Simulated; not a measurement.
# GdRu2Si2 (I4/mmm): equation of state, part 2 of 4

Aim: the bulk modulus of GdRu2Si2 (I4/mmm) from energies at several volumes around the relaxed one, with shape and atoms relaxed at each.

DFT PBE+U (U_eff = 6 eV on Gd 4f), scalar-relativistic, plane waves, PAW.

### Step 3. Scaling the volume by 1.020

input.yaml reads:

```yaml
crystal:
  lattice:
    - [-2.1050660048, 2.1050660048, -4.8909667423]
    - [-2.1050660048, 2.1050660048, 4.8909667423]
    - [4.2035014713, 4.2035014713, 0.0]
  atoms:
    - { symbol: Gd, position: [0.0, 0.0, 0.0], spin: 7.8 }
    - { symbol: Si, position: [-0.3678794077, 0.3678794077, 0.0] }
    - { symbol: Si, position: [-0.6321205923, 0.6321205923, 0.0] }
    - { symbol: Ru, position: [-0.5, 0.0, 0.2500000042] }
    - { symbol: Ru, position: [0.0, 0.5, 0.2500000042] }
    - { symbol: Gd, position: [0.5, 0.5, 0.5], spin: -7.8 }
    - { symbol: Si, position: [0.1321205906, 0.8678794094, 0.5] }
    - { symbol: Si, position: [-0.1321205906, 1.1321205906, 0.5] }
    - { symbol: Ru, position: [0.0, 0.5, 0.7499999958] }
    - { symbol: Ru, position: [0.5, 1.0, 0.7499999958] }
basis:
  ecutwfc: 300
  ecutrho_ratio: 4
kpoints:
  mp_grid: { grid: [4, 4, 4] }
hamiltonian:
  xc: pbe
  hubbard:
    sites:
      - { species: Gd, l: f, u_eff: 6.0, starting_ns: start.occupation_matrices }
    ns_hold: { iters: 6 }
scf:
  occupations: { method: gaussian, width: 0.05 }
  lower_state_search: "off"
output:
  forces: true
  stress: true
  eigenvalues: true
  populations: true
magnetization:
  spin_polarized: true
relax:
  f_tol: 0.01
  max_steps: 40
  cell: { stress_tol: 0.1, fix: [volume] }
```

start.occupation_matrices holds the open shells' occupation matrices from the neighbouring geometry.

The run is started by

```
dft run input.yaml --threads 2 --pin off --max-ram 5120MiB --backend cpu --events-out ev --progress --plain --runs-dir out
```

Log:

```text
Warning: basis.ecutwfc = 300 eV is below the records' recommended 420 eV, and the density's cutoff is lower with it unless basis.ecutrho_ratio is high enough to keep the records' density cutoff: compare with a run at a higher cutoff
Warning: basis.ecutrho_ratio = 4 (ecutrho = 1200 eV) is below the records' recommended 1680 eV
Warning: RAYON_NUM_THREADS=2 ignored (pool sized by the plan → 2); use --threads N
Gd: projections on atomic orbitals take those of the free atom [Kr 4d10] 4f7 5s2 5p6 5d1 6s2, of charge +0.00 (hamiltonian.pseudopotentials.projection_atoms); the dataset's partial waves leave at most 2.5e-4 of an orbital's norm unspanned inside its sphere
Si: projections on atomic orbitals take those of the free atom [Ne] 3s2 3p2, of charge +0.00 (hamiltonian.pseudopotentials.projection_atoms); the dataset's partial waves leave at most 6.1e-8 of an orbital's norm unspanned inside its sphere
Ru: projections on atomic orbitals take those of the free atom [Ar 3d10] 4s2 4p6 4d7 5s1, of charge +0.00 (hamiltonian.pseudopotentials.projection_atoms); the dataset's partial waves leave at most 8.1e-6 of an orbital's norm unspanned inside its sphere
hamiltonian.hubbard.sites[].starting_ns: atoms 0, 5 take their starting occupation matrices from start.occupation_matrices, whose run converged (SHA-256 )
Engine: dft, x86_64-unknown-linux-gnu
Pseudopotentials: kind: paw
Pseudopotential: Gd, paw, valence charge 18, recommended cutoff 420 eV (normal), Gd.paw
Pseudopotential: Si, paw, valence charge 4, recommended cutoff 420 eV (normal), Si.paw
Pseudopotential: Ru, paw, valence charge 16, recommended cutoff 420 eV (normal), Ru.paw
Functional definition: PBE
  parameter kappa = 0.804
  parameter beta = 0.06672455060314922
  exchange = pbe_x(kappa = kappa, mu = beta*pi^2/3)
  correlation = pbe_c(beta = beta)
Crystal: 10 atoms, lattice volume = 173.114 Å³
Basis set: ecut = 300 eV, 2041 PW (Γ), exchange–correlation on 72×72×72 points (8 copies of the dense FFT grid, shifted against one another)
Bands: 79, of which v1, the nominal top of the filled ones, is band 58 counted from 1 (57 counted from 0)
Symmetry: 8 space group operations
Space group: Cmmm (ITA 65), of the structure as read, at distance tolerance 5.6e-5 Å
Magnetic group: BNS 65.490 (UNI 588), of the structure as read, at distance tolerance 5.6e-5 Å
k-points: 21 of 64
Non-local potential: Gd, projectors of the file, l = 0: 3, l = 1: 2, l = 2: 2, l = 3: 3
Non-local potential: Si, projectors of the file, l = 0: 2, l = 1: 2, l = 2: 2
Non-local potential: Ru, projectors of the file, l = 0: 3, l = 1: 2, l = 2: 2, l = 3: 1
PAW form: soft (Blöchl's): semilocal exchange-correlation on the pseudo side does not see the compensation charge
PAW one-centre angular grid: Gd, 590 points (default); XC on 64 Gauss nodes
PAW one-centre angular grid: Si, 110 points (default); XC on 64 Gauss nodes
PAW one-centre angular grid: Ru, 590 points (default); XC on 64 Gauss nodes
Initial density: superposition of atomic densities (chi_scale 0.1, normalization cell, long waves kept (reshape's long-wave potential 0.00 eV rms))
Starting moments: Σ|m| = 15.6 μB on 2 of 10 sites
Starting magnetic order: antiferromagnet; a translation exchanges its spin sublattices: spin-degenerate at every k-point
Initial wavefunctions: pseudopotential atomic-orbital guess
Functional: x = pbe(κ = 0.804, μ = 0.2195149727645171), c = pbe(β = 0.06672455060314922)
WARN: the translation (0.5, 0.5, 0.5) carries every atom to within crystal.symmetry.tolerance of an atom of its element with the starting moment reversed, but both spin channels are solved: site 3 translated lies 8.40e-9 (fractional; 4.99e-8 Å) from site 8 (counted from 0 in this solve's list of atoms, which can differ from the deck's where the deck declares a space group, asks for a supercell or sets defects), and one channel is solved only where every such distance is under 5.68e-14 (fractional). A two-channel solve makes about twice the Hamiltonian applications of a one-channel solve. Where the deck types every atom, coordinates typed digit for digit as the partner's plus the translation, between 0 and 1 (0.2553 and 0.7553), lie under that distance; relaxed ones, or ones converted from Cartesian, may not. crystal.symmetry.spin_inversion_symmetry: false solves both channels without this notice (see the input reference for what else it changes)
SCF iter   1: F=—  HF=-44732.805285 eV  |F-HF|=—  |Δ(HF+E_count)|=         —  Δρ=1.67e-1 (↑1.67e-1 ↓1.67e-1)  dr2=5.80e1  dr2_m=3.56e1  M=-0.000 μB ∫|m|=15.816 μB  β_m=1.00  ethr=3.10e-3  ⟨swp⟩=5.7  Hψ=12048  notcnv=0  defer=70
preconditioner: auto → Kerker (q_TF=auto, 2.552 Å⁻¹)  [metal: Δε(μ)=0.004 eV  Ē_g=9.438 eV  σ=0.050 eV  W_gap=0.05  n_scr=56 (ndim 8)  ℏωp=25.2 eV  f_vac=0.000  D(μ)=4.77/eV (n_scr^D=28)]
spin=Collinear: Kerker preconditioning applied to the charge; magnetization (m = ρ↑ − ρ↓) channel mixes plain (no charge-response kernel on spin).
SCF iter   2: F=—  HF=-44718.670421 eV  |F-HF|=—  |Δ(HF+E_count)|=    1.41e1  Δρ=2.99e-2 (↑2.99e-2 ↓2.99e-2)  dr2=5.35e0  dr2_m=2.26e-1  M=-0.000 μB ∫|m|=14.879 μB  β_m=0.30  ethr=3.10e-3  ⟨swp⟩=3.0  Hψ=6534  notcnv=0  defer=644
SCF iter   3: F=—  HF=-44724.217672 eV  |F-HF|=—  |Δ(HF+E_count)|=    5.55e0  Δρ=1.36e-2 (↑1.36e-2 ↓1.36e-2)  dr2=6.81e-1  dr2_m=1.17e-1  M=-0.000 μB ∫|m|=14.715 μB  β_m=0.30  ethr=3.10e-3  ⟨swp⟩=2.2  Hψ=5506  notcnv=0  defer=662
SCF iter   4: F=—  HF=-44727.192331 eV  |F-HF|=—  |Δ(HF+E_count)|=    2.97e0  Δρ=7.42e-3 (↑7.42e-3 ↓7.42e-3)  dr2=1.26e-1  dr2_m=6.09e-2  M=-0.000 μB ∫|m|=14.684 μB  β_m=0.30  ethr=5.87e-4  ⟨swp⟩=2.0  Hψ=5420  notcnv=0  defer=662
SCF iter   5: F=—  HF=-44728.486969 eV  |F-HF|=—  |Δ(HF+E_count)|=    1.29e0  Δρ=5.17e-3 (↑5.17e-3 ↓5.17e-3)  dr2=1.15e-2  dr2_m=3.71e-2  M=-0.000 μB ∫|m|=14.655 μB  β_m=0.30  ethr=1.09e-4  ⟨swp⟩=2.1  Hψ=6046  notcnv=0  defer=656
SCF iter   6: F=—  HF=-44729.097432 eV  |F-HF|=—  |Δ(HF+E_count)|=   6.10e-1  Δρ=3.17e-3 (↑3.17e-3 ↓3.17e-3)  dr2=2.28e-3  dr2_m=1.54e-2  M=-0.000 μB ∫|m|=14.624 μB  β_m=0.30  ethr=9.93e-6  ⟨swp⟩=2.1  Hψ=5302  notcnv=0  defer=656
Mixer restart at iter 6: flushing history
spin-set hold released at iteration 6 (site moments contracting): the magnetisation degrees of freedom join the quasi-Newton model from the next iteration; the mixer history was flushed
SCF iter   7: F=—  HF=-44729.395092 eV  |F-HF|=—  |Δ(HF+E_count)|=   2.98e-1  Δρ=2.16e-3 (↑2.16e-3 ↓2.16e-3)  dr2=1.72e-3  dr2_m=6.94e-3  M=-0.000 μB ∫|m|=14.600 μB  β_m=0.30  ethr=1.96e-6  ⟨swp⟩=2.0  Hψ=5338  notcnv=0  defer=656
Mixer restart at iter 7: flushing history
SCF iter   8: F=—  HF=-44729.689833 eV  |F-HF|=—  |Δ(HF+E_count)|=         —  Δρ=6.56e-4 (↑6.56e-4 ↓6.56e-4)  dr2=4.32e-4  dr2_m=5.98e-4  M=-0.000 μB ∫|m|=14.537 μB  β_m=0.30  ethr=1.48e-6  ⟨swp⟩=2.5  Hψ=5184  notcnv=0  defer=656
SCF iter   9: F=—  HF=-44729.689821 eV  |F-HF|=—  |Δ(HF+E_count)|=   1.26e-5  Δρ=4.94e-4 (↑4.94e-4 ↓4.94e-4)  dr2=2.80e-4  dr2_m=3.52e-4  M=-0.000 μB ∫|m|=14.532 μB  β_m=0.58  ethr=3.72e-7  ⟨swp⟩=2.0  Hψ=4304  notcnv=0  defer=656
SCF iter  10: F=—  HF=-44729.689964 eV  |F-HF|=—  |Δ(HF+E_count)|=   1.43e-4  Δρ=1.02e-4 (↑1.02e-4 ↓1.02e-4)  dr2=4.55e-5  dr2_m=1.03e-5  M=-0.000 μB ∫|m|=14.521 μB  β_m=0.62  ethr=2.41e-7  ⟨swp⟩=2.0  Hψ=4937  notcnv=0  defer=656
SCF iter  11: F=—  HF=-44729.689971 eV  |F-HF|=—  |Δ(HF+E_count)|=   7.54e-6  Δρ=3.39e-5 (↑3.39e-5 ↓3.39e-5)  dr2=1.64e-5  dr2_m=3.84e-7  M=-0.000 μB ∫|m|=14.518 μB  β_m=0.77  ethr=3.92e-8  ⟨swp⟩=2.1  Hψ=5465  notcnv=0  defer=656
SCF iter  12: F=—  HF=-44729.689971 eV  |F-HF|=—  |Δ(HF+E_count)|=   4.60e-7  Δρ=2.18e-5 (↑2.18e-5 ↓2.18e-5)  dr2=3.82e-6  dr2_m=4.90e-8  M=-0.000 μB ∫|m|=14.517 μB  β_m=0.81  ethr=1.42e-8  ⟨swp⟩=2.0  Hψ=3759  notcnv=0  defer=656
SCF iter  13: F=-44729.689970 eV  HF=-44729.689970 eV  |F-HF|=4.52e-8  |Δ(HF+E_count)|=   4.47e-7  Δρ=3.27e-6 (↑3.27e-6 ↓3.27e-6)  dr2=9.01e-8  dr2_m=3.31e-9  M=-0.000 μB ∫|m|=14.516 μB  ethr=8.62e-11  ⟨swp⟩=12.0  Hψ=20361  notcnv=0
SCF 1 converged in 13 iterations: F = -44729.689970 eV  dr2 = 9.01e-8
relax step   1: F+E_penalty+E_count = -44729.68997029 eV  Δ(F+E_penalty+E_count) = +0.000e0 eV  max|allowed force component| = 1.673e-1 eV/Å  Δτ_max = 0.0000 Å  P = -3.136 GPa  Ω = 173.114 Å³  fix = [volume]  reactions: volume -3.136 GPa  (13 SCF iters, dr2 threshold 1.00e-7 eV, accepted)
[... from here on, the SCF cycles and remarks between the steps are left out ...]
relax step   2: F+E_penalty+E_count = -44729.69395580 eV  Δ(F+E_penalty+E_count) = -3.986e-3 eV  max|allowed force component| = 6.815e-2 eV/Å  Δτ_max = 0.0084 Å  P = -2.874 GPa  Ω = 173.114 Å³  energy of the carried Pulay correction = -1.997e-15 eV  fix = [volume]  reactions: volume -2.874 GPa  (7 SCF iters, dr2 threshold 1.00e-6 eV, accepted)
relax step   3: F+E_penalty+E_count = -44729.69459808 eV  Δ(F+E_penalty+E_count) = -6.423e-4 eV  max|allowed force component| = 4.183e-3 eV/Å  Δτ_max = 0.0063 Å  P = -2.690 GPa  Ω = 173.114 Å³  energy of the carried Pulay correction = +2.875e-13 eV  fix = [volume]  reactions: volume -2.690 GPa  (7 SCF iters, dr2 threshold 2.90e-7 eV, accepted)
relax step   4: F+E_penalty+E_count = -44729.69474560 eV  Δ(F+E_penalty+E_count) = -1.475e-4 eV  max|allowed force component| = 1.204e-3 eV/Å  Δτ_max = 0.0006 Å  P = -2.697 GPa  Ω = 173.114 Å³  fix = [volume]  reactions: volume -2.697 GPa  (7 SCF iters, dr2 threshold 1.24e-7 eV, accepted)
relax step   5: F+E_penalty+E_count = -44729.69234330 eV  Δ(F+E_penalty+E_count) = +2.402e-3 eV  max|allowed force component| = 1.243e-3 eV/Å  Δτ_max = 0.0000 Å  P = -2.694 GPa  Ω = 173.114 Å³  fix = [volume]  reactions: volume -2.694 GPa  stress off target by 1.24e-1 GPa on what of the cell is left free  SCF on the basis re-selected at this cell (its energy is not comparable with the rows above)  (10 SCF iters)
relax step   6: F+E_penalty+E_count = -44729.69230154 eV  Δ(F+E_penalty+E_count) = +4.176e-5 eV  max|allowed force component| = 2.046e-4 eV/Å  Δτ_max = 0.0002 Å  P = -2.683 GPa  Ω = 173.114 Å³  energy of the carried Pulay correction = -9.820e-5 eV  fix = [volume]  reactions: volume -2.683 GPa  (7 SCF iters, dr2 threshold 3.85e-8 eV, accepted)
relax step   7: F+E_penalty+E_count = -44729.69390574 eV  Δ(F+E_penalty+E_count) = -1.604e-3 eV  max|allowed force component| = 8.799e-5 eV/Å  Δτ_max = 0.0000 Å  P = -2.684 GPa  Ω = 173.114 Å³  fix = [volume]  reactions: volume -2.684 GPa  stress off target by 5.12e-2 GPa on what of the cell is left free  SCF on the basis re-selected at this cell (its energy is not comparable with the rows above)  (9 SCF iters)
basis re-selected at this cell: Δ(F+E_penalty+E_count) = -1.604e-3 eV, ΔP = -0.001 GPa vs the last step (what re-selecting the basis moved, of the pressure what is left beyond the Pulay correction that the steps carried, after the strain that the cell walked since its last selection, with what the two solves' SCF thresholds leave and, on support functions, any second-order correction that the steps lacked; it is no measure of the basis error at this ecutwfc). This SCF's stress stands 5.12e-2 GPa from its target on what of the cell is left free (relax.cell.stress_tol is 1.00e-1 GPa) and its largest allowed force component is 8.80e-5 eV/Å (relax.f_tol is 1.00e-2 eV/Å): within both
SCF converged after 9 iterations
Magnetization: -0.0000 μB (58.0000 up, 58.0000 down)
Absolute magnetization: 14.5210 μB (∫|ρ↑−ρ↓|, with the PAW one-centre terms)
Spin contamination: 7.0892 ħ² per cell (⟨S²⟩ above its minimum at these occupations)
Per-site moments (μB) at R_I (Å): [(7.092071959264893, 1.3308849287260778), (-0.0015867410624818398, 0.986634367489566), (-0.0015867410624811852, 0.986634367489566), (-1.6419600714360816e-10, 0.9866343671265775), (-1.641959433527628e-10, 0.9866343671265775), (-7.092071957250545, 1.3308849276130517), (0.001586740885816483, 0.9866343671265775), (0.0015867408858158377, 0.9866343671265775), (-1.6419510447515465e-10, 0.986634367126578), (-1.6419498227196434e-10, 0.9866343671265775)]
Free energy (F): -44729.693906 eV
Harris-Foulkes:  -44729.693906 eV  (|F-HF|=2.18e-11)
Internal energy: -44729.684608 eV  (E = F + TS)
E sigma→0 (E₀):  -44729.689257 eV
Entropy (-TS):   -0.009298 eV (-0.930 meV/atom)
Fermi energy:    14.994772 eV
--- Per-component energies (eV) ---
  E_band       = -563.776756
  E_kinetic    = 3048.700451
  E_local      = -11674.627663  (includes V_loc(G=0)·N_el)
  E_nonlocal   = 2049.318206
  E_hartree    = 4417.906495
  E_xc         = -1459.535524
  E_vxc        = -1662.795314  (∫ρ·V_xc dr)
  E_hubbard    = 0.173121  (on-site DFT+U / exact-exchange correction)
  E_vhub       = -41.784831  (the Hubbard potential's part of the band-sum identity)
  E_paw        = -28797.088616  (= ΣΔE_a)
  E_vpaw       = -1118.396261  (= ΣTr[D̂ρ^β])
  E_aug_tail   = -0.004334  (compensation charges beyond the density's cutoff)
  E_ewald      = -12314.526744
  E_smearing   = -0.009298  (= −TS)
  E_closure    = 0.000000  (closes the sum)
  Σ components = -44729.693906   (vs F -44729.693906, Δ=0.00e0)
--- Specified on-site occupations, and those of the state reported ---
  electrons in the specified blocks: 14.0449 specified, 14.0437 found
  site 5 (l=f) ↑: largest change of an orbital's occupation 0.0002; electrons 0.0262 specified, 0.0254 found; spectral distance 0.0003
  site 0 (l=f) ↓: largest change of an orbital's occupation 0.0002; electrons 0.0262 specified, 0.0254 found; spectral distance 0.0003
  site 0 (l=f) ↑: largest change of an orbital's occupation 0.0001; electrons 6.9963 specified, 6.9964 found; spectral distance 0.0001
  site 5 (l=f) ↓: largest change of an orbital's occupation 0.0001; electrons 6.9963 specified, 6.9964 found; spectral distance 0.0001
--- Forces (eV/Å), atoms counted from 1 ---
  atom   1  Gd     0.00000000     0.00000000     0.00000000
  atom   2  Si    -0.00000000     0.00000000     0.00008799
  atom   3  Si     0.00000000    -0.00000000    -0.00008799
  atom   4  Ru    -0.00000002    -0.00000002    -0.00000000
  atom   5  Ru    -0.00000002    -0.00000002     0.00000000
  atom   6  Gd     0.00000000    -0.00000000     0.00000000
  atom   7  Si    -0.00000000     0.00000000     0.00008797
  atom   8  Si     0.00000000    -0.00000000    -0.00008797
  atom   9  Ru     0.00000002     0.00000002    -0.00000000
  atom  10  Ru     0.00000002     0.00000002     0.00000000
  max |Σ_I F_I| component: 8.67e-18 eV/Å
--- Stress (GPa, compression-positive) ---
       -2.709742       0.005262      -0.000000
        0.005262      -2.709742       0.000000
       -0.000000       0.000000      -2.632885
  P = ⅓ Tr σ = -2.6841 GPa (-26.841 kbar)
--- Band table (eV; the first three rows and the last of 42) ---
  k-point 0 ↑: bands = ["-57.0493", "-57.0330", "-57.0325", "-57.0161", "-30.2066", "-27.2366", "-27.2306", "-27.2039", "-27.2012", "-27.0370", "-27.0118", "-27.0053", "-26.9932", "-26.9894", "-26.9858", "-26.9714", "-26.9696", "-26.9443", "-7.5714", "-7.5619", "-7.4456", "-5.2816", "-5.2745", "-5.1620", "4.9653", "6.4831", "6.8398", "6.8434", "6.8472", "6.8631", "6.8844", "6.8997", "6.9094", "7.8749", "8.4730", "9.6683", "10.0968", "10.1780", "11.3378", "11.3411", "11.4495", "12.1047", "12.2720", "12.6981", "12.7645", "12.8486", "13.0670", "13.1227", "13.2194", "13.3973", "13.3985", "14.2669", "14.4035", "14.4425", "14.4837", "14.5030", "14.6084", "14.7005", "14.7764", "14.8214", "15.0935", "16.4115", "16.7846", "16.9348", "17.7813", "17.7882", "18.0530", "18.1435", "18.1629", "18.1667", "18.1859", "18.1887", "18.7697", "18.7798", "18.7867", "19.1547", "19.5895", "19.7000", "19.7992"]
[... 3 lines left out ...]
Occupation matrices written to <dir>
--- Relaxed structure (5 steps of the walk, 5 accepted, 2 SCFs on fresh bases) ---
  F+E_penalty+E_count = -44729.69390574 eV   max|allowed force component| = 8.799e-5 eV/Å   (the final SCF, on the basis selected at the relaxed cell)
  cell:  # Å, volume = 173.1138 Å³
    - [-2.104432256029347, 2.104432256029347, -4.894117238184009]
    - [-2.104432256029347, 2.104432256029347, 4.894117238184009]
    - [4.202060613897299, 4.202060613897299, 2.1788754600460264e-34]
  atoms:
    - { symbol: Gd, position: [8.866917503304742e-21, -8.867035387581667e-21, 1.9678370932256994e-26] }
    - { symbol: Si, position: [-0.3664583395006413, 0.3664583395006413, 1.9678370952576723e-26] }
    - { symbol: Si, position: [-0.6335416604993587, 0.6335416604993587, 1.9678371018803257e-26] }
    - { symbol: Ru, position: [-0.5, 2.7755575615628914e-17, 0.25000000049302984] }
    - { symbol: Ru, position: [-2.7755575615628914e-17, 0.5, 0.25000000049302984] }
    - { symbol: Gd, position: [0.5, 0.5, 0.49999999999999994] }
    - { symbol: Si, position: [0.13354165990777078, 0.8664583400922292, 0.49999999999999994] }
    - { symbol: Si, position: [-0.13354165990777078, 1.1335416599077708, 0.49999999999999994] }
    - { symbol: Ru, position: [5.551115123125783e-17, 0.5, 0.7499999995069702] }
    - { symbol: Ru, position: [0.5, 1.0, 0.7499999995069699] }
--- Löwdin populations: 10 sites ---
  site symbol       q [e]    m [muB]
     0     Gd     17.5291     7.1990
     1     Si      4.0605    -0.0097
     2     Si      4.0605    -0.0097
     3     Ru     16.0108    -0.0000
     4     Ru     16.0108    -0.0000
     5     Gd     17.5291    -7.1990
     6     Si      4.0605     0.0097
     7     Si      4.0605     0.0097
     8     Ru     16.0108    -0.0000
     9     Ru     16.0108    -0.0000
  spilling = 0.005659 (of n_electrons = 116.000000)
```

Run time: 2.1 min. Hardware: 2 threads of Intel Xeon Platinum 8259CL at 2.50GHz (Skylake/Cascade Lake), shared host; peak memory 0.81 GiB.

Relaxation path:

| step | energy from step 1 (meV/atom) | largest force component (eV/Å) | pressure (GPa) | volume (Å³/atom) |
| --- | --- | --- | --- | --- |
| 1 | 0.0 | 0.167 | -3.14 | 17.311 |
| 2 | -0.4 | 0.068 | -2.87 | 17.311 |
| 3 | -0.5 | 0.004 | -2.69 | 17.311 |
| 4 | -0.5 | 0.001 | -2.70 | 17.311 |
| 5 | -0.2 | 0.001 | -2.69 | 17.311 |
| 6 | -0.2 | 0.000 | -2.68 | 17.311 |
| 7 | -0.4 | 0.000 | -2.68 | 17.311 |

Step 1 is the start. Step 5 repeats a cell on a basis chosen anew, so the energy can jump there without a move. Step 7 repeats the geometry before it on a plane-wave basis chosen anew for the final cell, which shifts the energy by -0.2 meV/atom.

This gives: volume 17.311 Å³/atom, pressure -2.68 GPa, no gap, moments in the atoms' spheres Gd 7.09, -7.09 μB.

(Continued in part 3 of 4.)
